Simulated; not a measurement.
# Am⁹³⁺ in 1s1.75 2s0.25: an all-electron calculation

An exercise on one series of results from a longer session: the logs are not shown, and one member is left open.

The numbers are computed with a radial shooting solver on a logarithmic mesh, Libxc functionals (Dirac Kohn-Sham, PW91, spin-unpolarised, spherical densities, point nucleus), except any that are marked as measured or tabulated.

### Starting point

```
element       : americium (Z = 95)
charge        : +93
electrons     : 2
configuration : 1s1.75 2s0.25
```

The first run:

Settings of this run:

```text
Z 95
configuration 1s1.75 2s0.25 2p0 3s0 3d0
relativity Dirac
functional pw91,pw91
spin unpolarised
j_filling energy
nucleus point
c 137.035999084
```

Steps of the session up to this table: Self-consistent calculation.

One of the session's tables, all rows but one given; the rest of the session is left out.

Sizes of the orbitals, from the radial functions (bohr):

| level | <r> | outermost maximum (interpolated) | 90 % within | nodes |
| --- | --- | --- | --- | --- |
| 1s1/2 | 0.01291 | 0.00761 | 0.0240 | 0 |
| 2s1/2 | 0.05140 | 0.0448 | 0.0813 | 1 |
| 2p1/2 | 0.04099 | 0.0313 | 0.0694 | 0 |
| 2p3/2 | 0.05079 | 0.0401 | 0.0820 | 0 |
| 3s1/2 | ? | ? | ? | ? |
| 3d3/2 | 0.1052 | 0.0897 | 0.160 | 0 |
| 3d5/2 | 0.1098 | 0.0938 | 0.166 | 0 |

**Question.** Estimate the row for 3s1/2.

The run gave: <r>: 0.1224; outermost maximum (interpolated): 0.118; 90 % within: 0.180; nodes: 2. In the column «<r>» it is the highest.

Caveats from the session: This is not the tabulated ground configuration, so its levels and sizes aren't those of the ground state, and no measured value stands beside it.

Run time: the run behind this took 0.03 s of wall time on one thread (processor not recorded).
